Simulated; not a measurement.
# MnPt3: structure and electronic properties, part 3 of 4

This session takes MnPt3 and sets out to relax cell and atoms and compute bands, density of states and charges.

DFT r2SCAN, scalar-relativistic, plane waves, PAW. Earlier steps stand in the parts before.

## (4) Static run: bands, density of states and charges

The input, input.yaml:

```yaml
crystal:
  lattice:
    - [3.9091246775, 0.0, 0.0]
    - [0.0, 3.9091246775, 0.0]
    - [0.0, 0.0, 3.9091246775]
  atoms:
    - { symbol: Mn, position: [0.0, 0.0, 0.0], spin: 4.46 }
    - { symbol: Pt, position: [0.0, 0.5, 0.5], spin: 0.21 }
    - { symbol: Pt, position: [0.5, 0.0, 0.5], spin: 0.21 }
    - { symbol: Pt, position: [0.5, 0.5, 0.0], spin: 0.21 }
basis:
  ecutwfc: 500
kpoints:
  mp_grid: { grid: [12, 12, 12] }
  band_path:
    path:
      - [[0.0, 0.0, 0.0], [0.0, 0.5, 0.0], [0.5, 0.5, 0.0], [0.0, 0.0, 0.0], [0.5, 0.5, 0.5], [0.0, 0.5, 0.0]]
      - [[0.5, 0.5, 0.5], [0.5, 0.5, 0.0]]
    npoints: 14
hamiltonian:
  xc: r2scan
scf:
  occupations: { method: gaussian, width: 0.1 }
  n_extra_bands: 10
output:
  forces: true
  stress: true
  eigenvalues: true
  populations: true
  dos: { projected: true, de: 0.02, nscf_kmesh: { grid: [18, 18, 18] } }
  bader: true
  write_density: true
  write_potential: true
  elf: true
  volumetric_format: npy
magnetization:
  spin_polarized: true
checkpoint:
  read: start.run
  write: ck
  compress: false
  write_wavefunctions: false
  write_every: 100000
```

Started as:

```bash
> dft run input.yaml --threads 1 --pin off --max-ram 2560MiB --backend cpu --events-out ev --progress --plain --runs-dir out
```

The program printed:

```text
Warning: checkpoint.read: spin seed differs: saved 798f0cff7480…, current 395214e6730f…; the loaded state replaces the seed-built initial guess (but the starting_ns of a DFT+U solve that opens without the state's occupation matrices), so the run may converge into the producing seed's basin, or, where the symmetry group that follows from this deck's starting moments and starting_ns does not hold the saved magnetisation, lose that magnetisation at its first build. Where atoms have moved since the state was saved, this difference can also decide whether moments are moved with them. A self-consistent run of this deck without the state starts from its starting moments and, under a DFT+U term, its starting_ns
Warning: RAYON_NUM_THREADS=1 ignored (pool sized by the plan → 1); use --threads N
scf.n_extra_bands = 10 over 35 filled bands (N_el = 69.0): the run solves 45 bands
Engine: dft, x86_64-unknown-linux-gnu
Pseudopotentials: kind: paw
Pseudopotential: Mn, paw, valence charge 15, recommended cutoff 500 eV (meta_gga), Mn.paw
Pseudopotential: Pt, paw, valence charge 18, recommended cutoff 500 eV (meta_gga), Pt.paw
Functional definition: r2SCAN
  parameter k0 = 0.174
  parameter k1 = 0.065
  parameter a1 = 4.9479
  exchange = r2scan_x(k0 = k0, k1 = k1, a1 = a1)
  correlation = r2scan_c
Crystal: 4 atoms, lattice volume = 59.736 Å³
Basis set: ecut = 500 eV, 1503 PW (Γ), exchange–correlation on 120×120×120 points (64 copies of the dense FFT grid, shifted against one another)
Bands: 45, of which v1, the nominal top of the filled ones, is band 35 counted from 1 (34 counted from 0)
Symmetry: 48 space group operations
Space group: Pm-3m (ITA 221), of the structure as read, at distance tolerance 3.9e-5 Å
Magnetic group: BNS 221.92 (UNI 1594), of the structure as read, at distance tolerance 3.9e-5 Å
k-points: 84 of 1728
Non-local potential: Mn, projectors of the file, l = 0: 3, l = 1: 2, l = 2: 3, l = 3: 1
Non-local potential: Pt, projectors of the file, l = 0: 3, l = 1: 2, l = 2: 2, l = 3: 1
PAW form: soft (Blöchl's): semilocal exchange-correlation on the pseudo side does not see the compensation charge
PAW frozen core: Mn, regenerated for the run's functional (the file was generated under x = pbe(κ = 0.804, μ = 0.2195149727645171), c = pbe(β = 0.06672455060314922))
PAW frozen core: Pt, regenerated for the run's functional (the file was generated under x = pbe(κ = 0.804, μ = 0.2195149727645171), c = pbe(β = 0.06672455060314922))
PAW one-centre angular grid: Mn, 590 points (default); XC on 160 Gauss nodes
PAW one-centre angular grid: Pt, 590 points (default); XC on 160 Gauss nodes
Initial density: read from a saved state, or passed on in memory by an earlier SCF of this step, an earlier step, the calling program or the single point that the run made first
Stability of the state it starts from, as read at its close in the collinear treatment: not read, because the mixer in use, unlike msr1, does not test its closes by its own steps (another_mixer); its run was given moments
Starting moments: Σ|m| = 5.09 μB on 4 of 4 sites; this step starts from the density that it was given
Initial wavefunctions: pseudopotential atomic-orbital guess
Functional: x = r2scan, c = r2scan; τ floored in thin density (d = 2e-4 eV/Å³)
iter 1 solved again at ethr=1.98e-8 eV; its pass at ethr=3.10e-3 eV (dr2=1.37e-5 eV) is discarded
SCF iter   1: F=—  HF=-41516.428051 eV  |F-HF|=—  |Δ(HF+E_count)|=         —  Δρ=4.34e-7 (↑4.34e-7 ↓3.27e-7)  dr2=8.38e-11  dr2_τ=3.55e-12  dr2_m=6.04e-11  M=4.574 μB ∫|m|=4.968 μB  β_m=1.20  ethr=1.98e-8  ⟨swp⟩=3.9  Hψ=51202  notcnv=0
eigensolver tolerance schedule: the retry pair's looser diagonalisation over-reported the residual by 162907.18 of it (diagonalisation noise at an unbounded share of the residual, at the tolerance the schedule requests for it); recorded, not acted on — ethr = c·dr2/N_el stays at c = 1.0e-1
preconditioner: auto → Kerker (q_TF=auto, 2.795 Å⁻¹)  [metal: Δε(μ)=0.012 eV  Ē_g=9.949 eV  σ=0.100 eV  W_gap=0.07  n_scr=26 (ndim 8)  ℏωp=29.2 eV  f_vac=0.000  D(μ)=3.05/eV (n_scr^D=26)]
spin=Collinear: Kerker preconditioning applied to the charge; magnetization (m = ρ↑ − ρ↓) channel mixes plain (no charge-response kernel on spin).
SCF iter   2: F=-41516.428051 eV  HF=-41516.428051 eV  |F-HF|=2.91e-11  |Δ(HF+E_count)|=   7.12e-8  Δρ=4.42e-7 (↑4.42e-7 ↓2.81e-7)  dr2=1.24e-11  dr2_τ=3.23e-12  dr2_m=7.10e-11  M=4.574 μB ∫|m|=4.968 μB  ethr=1.00e-12  ⟨swp⟩=9.8  Hψ=46097  notcnv=0
SCF 1 converged in 2 iterations: F = -41516.428051 eV  dr2 = 1.24e-11
this state was not tested for a lower state beside it, because the mixer in use, unlike msr1, does not test its closes by its own steps (another_mixer; see scf.mixing.algorithm and scf.lower_state_search)
NSCF: frozen V_eff on 86 k-points
NSCF: frozen V_eff on 220 k-points
SCF converged after 2 iterations
Magnetization: 4.5742 μB (36.7871 up, 32.2129 down)
Absolute magnetization: 4.9710 μB (∫|ρ↑−ρ↓|, with the PAW one-centre terms)
Spin contamination: 0.2765 ħ² per cell (⟨S²⟩ above its minimum at these occupations)
Per-site moments (μB) at R_I (Å): [(4.057280606407698, 1.1402195342851194), (0.1952712587480574, 1.1402195342851194), (0.19527125874805748, 1.1402195342851194), (0.19527125874805795, 1.1402195342851194)]
Free energy (F): -41516.428051 eV
Harris-Foulkes:  -41516.428051 eV  (|F-HF|=2.91e-11)
Internal energy: -41516.412790 eV  (E = F + TS)
E sigma→0 (E₀):  -41516.420420 eV
Entropy (-TS):   -0.015261 eV (-3.815 meV/atom)
Fermi energy:    21.064660 eV
--- Per-component energies (eV) ---
  E_band       = -715.003389
  E_kinetic    = 2215.476684
  E_local      = -6312.391334  (includes V_loc(G=0)·N_el)
  E_nonlocal   = 855.082553
  E_hartree    = 2420.592245
  E_xc         = -860.349403
  E_vxc        = -1175.001884  (∫ρ·V_xc dr)
  E_paw        = -29754.873189  (= ΣΔE_a)
  E_vpaw       = -1215.539887  (= ΣTr[D̂ρ^β])
  E_aug_tail   = 0.000438  (compensation charges beyond the density's cutoff)
  E_vtau       = 76.185371  (kinetic-family band-sum trace: ∫τ·v_τ [+ j·A + Jᵃ·Aᵃ] dr)
  E_ewald      = -10078.973256
  E_core_change = -0.977526  (= ΣΔE_core)
  E_smearing   = -0.015261  (= −TS)
  E_closure    = -0.000000  (closes the sum)
  Σ components = -41516.428051   (vs F -41516.428051, Δ=0.00e0)
--- Forces (eV/Å), atoms counted from 1 ---
  atom   1  Mn     0.00000000    -0.00000000     0.00000000
  atom   2  Pt    -0.00000000    -0.00000000    -0.00000000
  atom   3  Pt     0.00000000     0.00000000     0.00000000
  atom   4  Pt     0.00000000     0.00000000    -0.00000000
  max |Σ_I F_I| component: 3.79e-29 eV/Å
--- Stress (GPa, compression-positive) ---
       -0.024404       0.000000       0.000000
        0.000000      -0.024404       0.000000
        0.000000       0.000000      -0.024404
  P = ⅓ Tr σ = -0.0244 GPa (-0.244 kbar)
--- Band table (eV; the first three rows and the last of 168) ---
  k-point 0 ↑: bands = ["-79.4764", "-79.4368", "-79.4368", "-63.7052", "-33.2980", "-33.2980", "-33.2980", "-33.0423", "-33.0423", "-33.0423", "-32.9418", "-32.9418", "-32.9418", "-31.1743", "-31.1743", "-31.1743", "11.1167", "13.9464", "14.4513", "14.4513", "14.6703", "14.6703", "14.6703", "17.4260", "17.4260", "17.4260", "19.0454", "19.0454", "20.4072", "20.4072", "20.4627", "20.4627", "20.4627", "21.0772", "21.5918", "21.5918", "21.5918", "23.0041", "23.0041", "23.0041", "29.7538", "29.7538", "31.5562", "32.6436", "32.6436"]
  k-point 1 ↑: bands = ["-79.4758", "-79.4373", "-79.4367", "-63.7052", "-33.2946", "-33.2946", "-33.2922", "-33.0432", "-33.0432", "-33.0425", "-32.9479", "-32.9442", "-32.9442", "-31.1749", "-31.1745", "-31.1745", "11.2104", "14.0067", "14.4821", "14.5234", "14.7050", "14.7252", "14.7252", "17.3739", "17.4655", "17.4655", "18.9974", "19.0613", "20.2353", "20.2353", "20.3153", "20.3798", "20.4601", "20.9960", "21.2202", "21.2202", "21.5920", "22.5370", "23.5580", "23.5580", "29.7050", "29.9594", "31.6937", "32.6948", "32.6948"]
  k-point 2 ↑: bands = ["-79.4740", "-79.4391", "-79.4367", "-63.7052", "-33.2847", "-33.2847", "-33.2751", "-33.0463", "-33.0463", "-33.0432", "-32.9657", "-32.9507", "-32.9507", "-31.1767", "-31.1753", "-31.1753", "11.4868", "14.1783", "14.5668", "14.7327", "14.8070", "14.8891", "14.8891", "17.2248", "17.5834", "17.5834", "18.8593", "19.1064", "19.6106", "19.6106", "20.0522", "20.2878", "20.4533", "20.7176", "20.7176", "20.7740", "21.4627", "21.5927", "24.5709", "24.5709", "29.5692", "29.8941", "32.5769", "32.5769", "32.7106"]
  k-point 83 ↓: bands = ["-79.2782", "-79.2782", "-79.2782", "-58.0020", "-33.2203", "-33.0141", "-33.0141", "-33.0141", "-32.7639", "-32.7639", "-32.7015", "-32.7015", "-32.7015", "-25.5050", "-25.5050", "-25.5050", "14.2661", "14.2661", "14.2661", "14.3519", "17.2593", "17.2593", "17.2593", "18.2199", "18.2199", "18.2199", "19.0449", "19.0449", "20.7422", "20.7422", "20.7422", "20.8175", "21.4487", "21.4487", "21.4487", "23.6733", "23.6733", "23.6733", "24.2856", "24.2856", "27.5384", "27.5384", "27.5384", "30.2272", "36.6261"]
--- Löwdin populations: 4 sites ---
  site symbol       q [e]    m [muB]
     0     Mn     14.3371     4.1404
     1     Pt     18.0071     0.1824
     2     Pt     18.0071     0.1824
     3     Pt     18.0071     0.1824
  spilling = 0.009300 (of n_electrons = 69.000000)
--- Bader charges: 4 sites ---
  site symbol  charge [e]  shift [e]    m [muB]
     0     Mn      1.1230     0.0013     4.0928
     1     Pt     -0.3743     0.0004     0.1605
     2     Pt     -0.3743     0.0004     0.1605
     3     Pt     -0.3743     0.0004     0.1605
  estimated error of the sums over rays = 2.7e-4 e
```

Run time: 2.5 min. Hardware: 1 thread of Intel Xeon Platinum 8259CL at 2.50GHz (Skylake/Cascade Lake), shared host; peak memory 0.98 GiB.

start.run is the saved state of the run that this one goes on from.

Site by site:

```
atom  moment in the atom's sphere (μB)  Löwdin electrons  Bader charge (e)  Bader volume (Å³)
 Mn1                              4.06             14.34             +1.12                9.5
 Pt2                              0.20             18.01             -0.37               16.7
 Pt3                              0.20             18.01             -0.37               16.7
 Pt4                              0.20             18.01             -0.37               16.7
```

The Löwdin counts miss 0.64 of the 69 electrons, which the atomic orbitals do not span, so they are no charges.


| point | band 34 up | band 35 up | band 36 up | band 32 dn | band 37 up | band 33 dn | band 38 up | band 34 dn |
| --- | --- | --- | --- | --- | --- | --- | --- | --- |
| Γ | 0.01 | 0.53 | 0.53 | 0.89 | 0.53 | 2.01 | 1.94 | 2.01 |
| X | -2.01 | -1.64 | -0.89 | -0.72 | -0.64 | 0.89 | 0.53 | 1.66 |
| M | -2.11 | -1.79 | -1.63 | -1.50 | 0.39 | -0.90 | 1.45 | 2.06 |
| Γ | 0.01 | 0.53 | 0.53 | 0.89 | 0.53 | 2.01 | 1.94 | 2.01 |
| R | -0.41 | -0.41 | -0.41 | -0.25 | -0.05 | 0.38 | 0.05 | 0.38 |
| X | -2.01 | -1.64 | -0.89 | -0.72 | -0.64 | 0.89 | 0.53 | 1.66 |
| R | -0.41 | -0.41 | -0.41 | -0.25 | -0.05 | 0.38 | 0.05 | 0.38 |
| M | -2.11 | -1.79 | -1.63 | -1.50 | 0.39 | -0.90 | 1.45 | 2.06 |

Counts of states by energy window (eV from the Fermi level), total and by projection:

| from | to | total | Mn 3d | Pt 6s | Pt 5d |
| --- | --- | --- | --- | --- | --- |
| -8 | -7 | 0.88 | 0.02 | 0.57 | 0.21 |
| -7 | -6 | 3.17 | 0.23 | 0.69 | 2.03 |
| -6 | -5 | 5.50 | 0.41 | 0.37 | 4.57 |
| -5 | -4 | 4.93 | 0.55 | 0.15 | 4.09 |
| -4 | -3 | 6.46 | 1.36 | 0.25 | 4.64 |
| -3 | -2 | 6.09 | 1.46 | 0.22 | 4.25 |
| -2 | -1 | 5.23 | 0.74 | 0.14 | 4.20 |
| -1 | 0 | 4.18 | 0.75 | 0.17 | 2.93 |
| 0 | 1 | 1.71 | 0.12 | 0.15 | 1.26 |
| 1 | 2 | 1.20 | 0.46 | 0.16 | 0.29 |
| 2 | 3 | 4.13 | 2.49 | 0.43 | 0.80 |
| 3 | 4 | 1.30 | 0.62 | 0.18 | 0.17 |
| 4 | 5 | 1.30 | 0.41 | 0.24 | 0.12 |
| 5 | 6 | 1.00 | 0.11 | 0.31 | 0.08 |

Below -8 eV lie 33 or so more states.

Density in a lattice plane of the grid's cell (edges 3.91 and 3.91 Å, at 0.000 of the third edge), which holds Mn and Pt.

Ten even steps from ' ' (0.14 e/Å³) to '@' (28.59 e/Å³):
```
%%**==::                                  ::==**
==--::..                                  ..::--
....                                          ..
                                                
                                                
                                                
                    ..........                  
                  ..::::--::::..                
                ..::----------::..              
                ..::----==----::..              
                ..::----------::..              
                  ..::::--::::..                
                    ..........                  
                                                
                                                
                                                
....                                          ..
==--::..                                  ..::--
%%**==::                                  ::==**
@@%%++::..                              ..::++%%
```
Columns run along the first of these edges and rows up along the second, over one cell in 24 and 20 even steps from the bottom left corner. Atoms in the plane (fractional): Mn at (0.00, 0.00), Pt at (0.50, 0.50).

ELF in the same plane.

Ten even steps from '0' (0.11) to '9' (0.90):
```
998641000000000000014689
876420000111111100002467
554210011111111111001245
221000112222222221100012
000001222223332222210000
000012223444544432221000
000112234566666543221100
001112245667776654221110
001112345677777654321110
000112346677677664321100
001112345677777654321110
001112245667776654221110
000112234566666543221100
000012223444544432221000
000001222223332222210000
221000112222222221100012
554210011111111111001245
876420000111111100002467
998641000000000000014689
998642000000000000024689
```
Columns run along the first of these edges and rows up along the second, over one cell in 24 and 20 even steps from the bottom left corner. Atoms in the plane (fractional): Mn at (0.00, 0.00), Pt at (0.50, 0.50).

Both are smooth fields of the valence electrons: close to the nuclei they are not physical.

Spin density (up less down) in a lattice plane of the grid's cell (edges 3.91 and 3.91 Å, at 0.000 of the third edge), which holds Mn and Pt.

Ten even steps from '0' (-0.01 e/Å³) to '9' (8.53 e/Å³):
```
764200000000000000000246
432100000000000000000123
110000000000000000000001
000000000000000000000000
000000000000000000000000
000000000000000000000000
000000000000000000000000
000000000000000000000000
000000000000000000000000
000000000000000000000000
000000000000000000000000
000000000000000000000000
000000000000000000000000
000000000000000000000000
000000000000000000000000
000000000000000000000000
110000000000000000000001
432100000000000000000123
764200000000000000000246
985210000000000000001258
```
Columns run along the first of these edges and rows up along the second, over one cell in 24 and 20 even steps from the bottom left corner. Atoms in the plane (fractional): Mn at (0.00, 0.00), Pt at (0.50, 0.50).

(Continued in part 4 of 4.)
